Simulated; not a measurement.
**BSiGeH (triplet): PBE, r2SCAN, PBE0, B3LYP, wB97X-V, wB97M-V over vertical spin and charge gaps, cc-pVTZ**

How well do these functionals follow the top wave-function level for BSiGeH (triplet) over vertical spin and charge gaps?

The runs use an electronic-structure code, Gaussian basis; cc-pVTZ, all electrons in the functionals.

Plan: PBE, r2SCAN, PBE0, B3LYP, wB97X-V, wB97M-V, at charge 0, triplet; charge 0, singlet; charge 0, quintet; charge 1, doublet; charge 1, quartet (not every functional at every point).

5 further runs of the same task are left out: 1 that didn't finish, 4 set aside as unsound or not needed.

## 1. The geometry

The geometry is a PBE0/def2-TZVP stationary point (not a proven minimum). No spin-orbit coupling is included. The filled d shell of Ge may be among the frozen orbitals whatever the setting's name suggests; the logs give the count.

4 atoms, charge 0, spin multiplicity 3.

Atoms are counted from 1 here; the program's logs count them from 0.

Bond lengths: B1–Si2 1.955 Å, B1–Ge3 2.037 Å, Si2–Ge3 2.247 Å, Si2–H4 1.493 Å. Angles: Si2–B1–Ge3 68.5°, B1–Si2–Ge3 57.5°, B1–Si2–H4 125.2°, Ge3–Si2–H4 177.3°, B1–Ge3–Si2 54.0°.

No dispersion term is added; wB97X-V, wB97M-V hold VV10 nonlocal correlation. B3LYP takes the VWN-RPA correlation.

The geometry shown and the zero of energy belong to the point charge 0, triplet. The yardstick, UCCSD(T), and other wave-function levels (R restricted, U unrestricted, valence and pair active spaces) come from earlier runs.

## 2. PBE, charge 0, triplet

The input, in.yaml:

```yaml
crystal:
  periodic: [false, false, false]
  atoms:
    - {symbol: B, position_ang: [0.000000, -1.455407, 0.585347]}
    - {symbol: Si, position_ang: [0.000000, 0.259390, 1.523825]}
    - {symbol: Ge, position_ang: [0.000000, 0.110375, -0.718019]}
    - {symbol: H, position_ang: [0.000000, 0.428237, 3.007464]}
basis:
  gaussian: {orbitals: cc-pVTZ}
magnetization: {spin_polarized: true, initial_magnetization: 2}
hamiltonian: {xc: {name: PBE}}
output: {orbitals: {seedname: orbitals}}
```

On the command line:

```bash
> dft run in.yaml --threads 2 --pin off --events-out ev --progress --plain --max-ram 24576MiB --backend cuda --devices 0, --max-vram 18GiB
```

Output (excerpt; [...] marks lines left out):

```text
Functional definition: PBE
  name "PBE"
  cite "Perdew, Burke & Ernzerhof, Phys. Rev. Lett. 77, 3865 (1996) doi:10.1103/PhysRevLett.77.3865"
  parent pbe
[...]
904 factors; their error is unknown
[...]
mean field -65072.08196791 eV, -2391.3549048795 hartree, gradient 5.0e-5 eV, S^2 2.012469; 3 other end points of the search recorded, 0 dependent functions left out
reference -65072.08199949 eV, -2391.3549060400 hartree; 27, 25 occupied and 94, 96 virtual orbitals, 904 factors
Total energy: -65072.08199949 eV, -2391.3549060400 hartree
```

Wall time 12 s (1 × H100 (card shared with other runs) with 2 threads of AMD EPYC 7R13, shared host); peak host memory 0.78 GiB.

From the report: ⟨S²⟩ of the determinant 2.012 (pure triplet: 2.00).

## 3. PBE, charge 0, singlet

Changes to in.yaml since step 2:

```diff
@@ -9,3 +9,3 @@
   gaussian: {orbitals: cc-pVTZ}
-magnetization: {spin_polarized: true, initial_magnetization: 2}
+magnetization: {spin_polarized: true, initial_magnetization: 0}
 hamiltonian: {xc: {name: PBE}}
```

On the command line:

```bash
> dft run in.yaml --threads 1 --pin off --events-out ev --progress --plain --max-ram 4096MiB --backend cpu
```

Output (excerpt; [...] marks lines left out):

```text
Functional definition: PBE
  name "PBE"
  cite "Perdew, Burke & Ernzerhof, Phys. Rev. Lett. 77, 3865 (1996) doi:10.1103/PhysRevLett.77.3865"
  parent pbe
[...]
904 factors; their error is unknown
[...]
mean field -65072.01505084 eV, -2391.3524457224 hartree, gradient 1.2e-5 eV, S^2 0.759412; 11 other end points of the search recorded, 0 dependent functions left out
reference -65072.01508243 eV, -2391.3524468832 hartree; 26, 26 occupied and 95, 95 virtual orbitals, 904 factors
Total energy: -65072.01508243 eV, -2391.3524468832 hartree
```

It took 28 s on 1 thread of AMD EPYC 7R13, shared host; peak memory 0.3 GiB.

From the report: ⟨S²⟩ of the determinant 0.759 (pure singlet: 0.00). The determinant is far from a pure spin state, so its energy mixes those of several spin states (harmless only where they are near-degenerate, as at dissociation).

From charge 0, triplet: +0.067 eV.

## 4. PBE, charge 0, quintet

Changes to in.yaml since step 3:

```diff
@@ -9,3 +9,3 @@
   gaussian: {orbitals: cc-pVTZ}
-magnetization: {spin_polarized: true, initial_magnetization: 0}
+magnetization: {spin_polarized: true, initial_magnetization: 4}
 hamiltonian: {xc: {name: PBE}}
```

On the command line:

```bash
> dft run in.yaml --threads 2 --pin off --events-out ev --progress --plain --max-ram 24576MiB --backend cuda --devices 0, --max-vram 18GiB
```

Output (excerpt; [...] marks lines left out):

```text
Functional definition: PBE
  name "PBE"
  cite "Perdew, Burke & Ernzerhof, Phys. Rev. Lett. 77, 3865 (1996) doi:10.1103/PhysRevLett.77.3865"
  parent pbe
[...]
904 factors; their error is unknown
[...]
mean field -65069.40229593 eV, -2391.2564287505 hartree, gradient 3.8e-5 eV, S^2 6.011152; 10 other end points of the search recorded, 0 dependent functions left out
reference -65069.40233108 eV, -2391.2564300421 hartree; 28, 24 occupied and 93, 97 virtual orbitals, 904 factors
Total energy: -65069.40233108 eV, -2391.2564300421 hartree
```

Run time: 12 s. Hardware: 1 × H100 (card shared with other runs) with 2 threads of AMD EPYC 7R13, shared host; peak host memory 0.78 GiB.

From the report: ⟨S²⟩ of the determinant 6.011 (pure quintet: 6.00).

From charge 0, triplet: +2.680 eV.

## 5. PBE, charge 1, doublet

Changes to in.yaml since step 4:

```diff
@@ -9,3 +9,4 @@
   gaussian: {orbitals: cc-pVTZ}
-magnetization: {spin_polarized: true, initial_magnetization: 4}
+total_charge: 1
+magnetization: {spin_polarized: true, initial_magnetization: 1}
 hamiltonian: {xc: {name: PBE}}
```

The command is unchanged.

Output (excerpt; [...] marks lines left out):

```text
Functional definition: PBE
  name "PBE"
  cite "Perdew, Burke & Ernzerhof, Phys. Rev. Lett. 77, 3865 (1996) doi:10.1103/PhysRevLett.77.3865"
  parent pbe
[...]
904 factors; their error is unknown
[...]
mean field -65064.22598250 eV, -2391.0662027406 hartree, gradient 1.5e-5 eV, S^2 0.765013; 16 other end points of the search recorded, 0 dependent functions left out
reference -65064.22601748 eV, -2391.0662040261 hartree; 26, 25 occupied and 95, 96 virtual orbitals, 904 factors
Total energy: -65064.22601748 eV, -2391.0662040261 hartree
```

It took 9 s on 1 × H100 (card shared with other runs) with 2 threads of AMD EPYC 7R13, shared host; peak host memory 0.77 GiB.

From the report: ⟨S²⟩ of the determinant 0.765 (pure doublet: 0.75).

From charge 0, triplet: +7.856 eV.

## 6. PBE, charge 1, quartet

Changes to in.yaml since step 5:

```diff
@@ -10,3 +10,3 @@
 total_charge: 1
-magnetization: {spin_polarized: true, initial_magnetization: 1}
+magnetization: {spin_polarized: true, initial_magnetization: 3}
 hamiltonian: {xc: {name: PBE}}
```

The command is unchanged.

Output (excerpt; [...] marks lines left out):

```text
Functional definition: PBE
  name "PBE"
  cite "Perdew, Burke & Ernzerhof, Phys. Rev. Lett. 77, 3865 (1996) doi:10.1103/PhysRevLett.77.3865"
  parent pbe
[...]
904 factors; their error is unknown
[...]
mean field -65063.24041599 eV, -2391.0299838392 hartree, gradient 2.4e-5 eV, S^2 3.757507; 7 other end points of the search recorded, 0 dependent functions left out
reference -65063.24045327 eV, -2391.0299852092 hartree; 27, 24 occupied and 94, 97 virtual orbitals, 904 factors
Total energy: -65063.24045327 eV, -2391.0299852092 hartree
```

Wall time 9.5 s (1 × H100 (card shared with other runs) with 2 threads of AMD EPYC 7R13, shared host); peak host memory 0.77 GiB.

From the report: ⟨S²⟩ of the determinant 3.758 (pure quartet: 3.75).

From charge 0, triplet: +8.842 eV.

## 7. r2SCAN, charge 0, triplet

Changes to in.yaml since step 6:

```diff
@@ -9,5 +9,4 @@
   gaussian: {orbitals: cc-pVTZ}
-total_charge: 1
-magnetization: {spin_polarized: true, initial_magnetization: 3}
-hamiltonian: {xc: {name: PBE}}
-output: {orbitals: {seedname: orbitals}}
+magnetization: {spin_polarized: true, initial_magnetization: 2}
+hamiltonian: {xc: {name: r2SCAN}}
+output: {forces: true}
```

Same command.

Output:

```text
Functional definition: r2SCAN
  name "r2SCAN"
  cite "Furness, Kaplan, Ning, Perdew & Sun, J. Phys. Chem. Lett. 11, 8208 (2020) doi:10.1021/acs.jpclett.0c02405"
  cite "Furness, Kaplan, Ning, Perdew & Sun, J. Phys. Chem. Lett. 11, 9248 (2020) doi:10.1021/acs.jpclett.0c03077"
  parent r2scan
  parameter k0 = 0.174
  parameter k1 = 0.065
  parameter a1 = 4.9479
  exchange = r2scan_x(k0 = k0, k1 = k1, a1 = a1)
  correlation = r2scan_c
904 factors; their error is unknown
mean field evaluation 1: about -65079.6479 eV, gradient 2.6e1 eV
mean field evaluation 2: about -65052.6907 eV, gradient 5.4e1 eV
mean field evaluation 4: about -65084.1020 eV, gradient 5.7e0 eV
mean field evaluation 8: about -65084.3659 eV, gradient 1.6e-1 eV
mean field evaluation 16: about -65084.3409 eV, gradient 3.0e-3 eV
mean field -65084.34091989 eV, -2391.8054130553 hartree, gradient 1.6e-5 eV, S^2 2.026534; 0 other end points of the search recorded, 0 dependent functions left out
the calculation of the forces begins
reference -65084.34093250 eV, -2391.8054135186 hartree; 27, 25 occupied and 94, 96 virtual orbitals, 904 factors
Total energy: -65084.34093250 eV, -2391.8054135186 hartree
Atom 0 at     0.000000    -1.455407     0.585347 Å, force     0.000000    -0.110675    -0.095547 eV/Å
Atom 1 at     0.000000     0.259390     1.523825 Å, force     0.000000     0.164517    -0.002014 eV/Å
Atom 2 at     0.000000     0.110375    -0.718019 Å, force     0.000000    -0.037718     0.049755 eV/Å
Atom 3 at     0.000000     0.428237     3.007464 Å, force    -0.000000    -0.016124     0.047806 eV/Å
Dipole moment:     0.000000     0.248905     0.063564 e Å
```

It took 11 s on 1 × H100 (card shared with other runs) with 2 threads of AMD EPYC 7R13, shared host; peak host memory 0.8 GiB.

From the report: ⟨S²⟩ of the determinant 2.027 (pure triplet: 2.00).

## 8. r2SCAN, charge 0, singlet

Changes to in.yaml since step 7:

```diff
@@ -9,3 +9,3 @@
   gaussian: {orbitals: cc-pVTZ}
-magnetization: {spin_polarized: true, initial_magnetization: 2}
+magnetization: {spin_polarized: true, initial_magnetization: 0}
 hamiltonian: {xc: {name: r2SCAN}}
```

On the command line:

```bash
> dft run in.yaml --threads 1 --pin off --events-out ev --progress --plain --max-ram 4096MiB --backend cpu
```

Output:

```text
Functional definition: r2SCAN
  name "r2SCAN"
  cite "Furness, Kaplan, Ning, Perdew & Sun, J. Phys. Chem. Lett. 11, 8208 (2020) doi:10.1021/acs.jpclett.0c02405"
  cite "Furness, Kaplan, Ning, Perdew & Sun, J. Phys. Chem. Lett. 11, 9248 (2020) doi:10.1021/acs.jpclett.0c03077"
  parent r2scan
  parameter k0 = 0.174
  parameter k1 = 0.065
  parameter a1 = 4.9479
  exchange = r2scan_x(k0 = k0, k1 = k1, a1 = a1)
  correlation = r2scan_c
904 factors; their error is unknown
mean field evaluation 1: about -65079.9029 eV, gradient 2.4e1 eV
mean field evaluation 2: about -65062.1029 eV, gradient 4.7e1 eV
mean field evaluation 4: about -65083.4275 eV, gradient 6.9e0 eV
mean field evaluation 8: about -65083.8068 eV, gradient 1.7e-1 eV
mean field evaluation 16: about -65083.7822 eV, gradient 1.1e-3 eV
mean field evaluation 32: about -65084.1833 eV, gradient 3.3e-5 eV
mean field evaluation 64: about -65084.1833 eV, gradient 1.8e-3 eV
mean field evaluation 96: about -65084.1832 eV, gradient 2.1e-2 eV
mean field evaluation 128: about -65084.1833 eV, gradient 3.2e-3 eV
mean field evaluation 160: about -65084.1833 eV, gradient 1.7e-5 eV
mean field -65084.18328825 eV, -2391.7996201992 hartree, gradient 9.4e-7 eV, S^2 0.851366; 10 other end points of the search recorded, 0 dependent functions left out
the calculation of the forces begins
reference -65084.18330061 eV, -2391.7996206533 hartree; 26, 26 occupied and 95, 95 virtual orbitals, 904 factors
Total energy: -65084.18330061 eV, -2391.7996206533 hartree
Atom 0 at     0.000000    -1.455407     0.585347 Å, force     0.000000     1.113881     0.048952 eV/Å
Atom 1 at     0.000000     0.259390     1.523825 Å, force     0.000000    -1.119397     0.854794 eV/Å
Atom 2 at     0.000000     0.110375    -0.718019 Å, force    -0.000000    -0.291102    -0.893045 eV/Å
Atom 3 at     0.000000     0.428237     3.007464 Å, force    -0.000000     0.296618    -0.010701 eV/Å
Dipole moment:     0.000000     0.199960     0.139106 e Å
```

It took 80 s on 1 thread of AMD EPYC 7R13, shared host; peak memory 0.35 GiB.

From the report: ⟨S²⟩ of the determinant 0.851 (pure singlet: 0.00). The determinant is far from a pure spin state, so its energy mixes those of several spin states (harmless only where they are near-degenerate, as at dissociation).

From charge 0, triplet: +0.158 eV.

## 9. r2SCAN, charge 0, quintet

Changes to in.yaml since step 8:

```diff
@@ -9,4 +9,3 @@
   gaussian: {orbitals: cc-pVTZ}
-magnetization: {spin_polarized: true, initial_magnetization: 0}
+magnetization: {spin_polarized: true, initial_magnetization: 4}
 hamiltonian: {xc: {name: r2SCAN}}
-output: {forces: true}
```

On the command line:

```bash
> dft run in.yaml --threads 2 --pin off --events-out ev --progress --plain --max-ram 24576MiB --backend cuda --devices 0, --max-vram 18GiB
```

Output (excerpt; [...] marks lines left out):

```text
Functional definition: r2SCAN
  name "r2SCAN"
  cite "Furness, Kaplan, Ning, Perdew & Sun, J. Phys. Chem. Lett. 11, 8208 (2020) doi:10.1021/acs.jpclett.0c02405"
  cite "Furness, Kaplan, Ning, Perdew & Sun, J. Phys. Chem. Lett. 11, 9248 (2020) doi:10.1021/acs.jpclett.0c03077"
  parent r2scan
[...]
904 factors; their error is unknown
[...]
mean field -65081.73887194 eV, -2391.7097895567 hartree, gradient 4.2e-5 eV, S^2 6.029848; 8 other end points of the search recorded, 0 dependent functions left out
reference -65081.73888514 eV, -2391.7097900417 hartree; 28, 24 occupied and 93, 97 virtual orbitals, 904 factors
Total energy: -65081.73888514 eV, -2391.7097900417 hartree
```

Wall time 11 s (1 × H100 (card shared with other runs) with 2 threads of AMD EPYC 7R13, shared host); peak host memory 0.78 GiB.

From the report: ⟨S²⟩ of the determinant 6.030 (pure quintet: 6.00).

From charge 0, triplet: +2.602 eV.

## 10. r2SCAN, charge 1, doublet

Changes to in.yaml since step 9:

```diff
@@ -9,3 +9,4 @@
   gaussian: {orbitals: cc-pVTZ}
-magnetization: {spin_polarized: true, initial_magnetization: 4}
+total_charge: 1
+magnetization: {spin_polarized: true, initial_magnetization: 1}
 hamiltonian: {xc: {name: r2SCAN}}
```

Same command.

Output (excerpt; [...] marks lines left out):

```text
Functional definition: r2SCAN
  name "r2SCAN"
  cite "Furness, Kaplan, Ning, Perdew & Sun, J. Phys. Chem. Lett. 11, 8208 (2020) doi:10.1021/acs.jpclett.0c02405"
  cite "Furness, Kaplan, Ning, Perdew & Sun, J. Phys. Chem. Lett. 11, 9248 (2020) doi:10.1021/acs.jpclett.0c03077"
  parent r2scan
[...]
904 factors; their error is unknown
[...]
mean field -65076.26366152 eV, -2391.5085792851 hartree, gradient 4.8e-6 eV, S^2 0.843339; 13 other end points of the search recorded, 0 dependent functions left out
reference -65076.26367522 eV, -2391.5085797884 hartree; 26, 25 occupied and 95, 96 virtual orbitals, 904 factors
Total energy: -65076.26367522 eV, -2391.5085797884 hartree
```

It took 13 s on 1 × H100 (card shared with other runs) with 2 threads of AMD EPYC 7R13, shared host; peak host memory 0.82 GiB.

From the report: ⟨S²⟩ of the determinant 0.843 (pure doublet: 0.75).

From charge 0, triplet: +8.077 eV.

## 11. r2SCAN, charge 1, quartet

Changes to in.yaml since step 10:

```diff
@@ -10,3 +10,3 @@
 total_charge: 1
-magnetization: {spin_polarized: true, initial_magnetization: 1}
+magnetization: {spin_polarized: true, initial_magnetization: 3}
 hamiltonian: {xc: {name: r2SCAN}}
```

Launched as before.

Output (excerpt; [...] marks lines left out):

```text
Functional definition: r2SCAN
  name "r2SCAN"
  cite "Furness, Kaplan, Ning, Perdew & Sun, J. Phys. Chem. Lett. 11, 8208 (2020) doi:10.1021/acs.jpclett.0c02405"
  cite "Furness, Kaplan, Ning, Perdew & Sun, J. Phys. Chem. Lett. 11, 9248 (2020) doi:10.1021/acs.jpclett.0c03077"
  parent r2scan
[...]
904 factors; their error is unknown
[...]
mean field -65075.46706224 eV, -2391.4793048013 hartree, gradient 2.5e-5 eV, S^2 3.770107; 4 other end points of the search recorded, 0 dependent functions left out
reference -65075.46707643 eV, -2391.4793053228 hartree; 27, 24 occupied and 94, 97 virtual orbitals, 904 factors
Total energy: -65075.46707643 eV, -2391.4793053228 hartree
```

It took 14 s on 1 × H100 (card shared with other runs) with 2 threads of AMD EPYC 7R13, shared host; peak host memory 0.79 GiB.

From the report: ⟨S²⟩ of the determinant 3.770 (pure quartet: 3.75).

From charge 0, triplet: +8.874 eV.

(Part 1 of 3 ends here.)
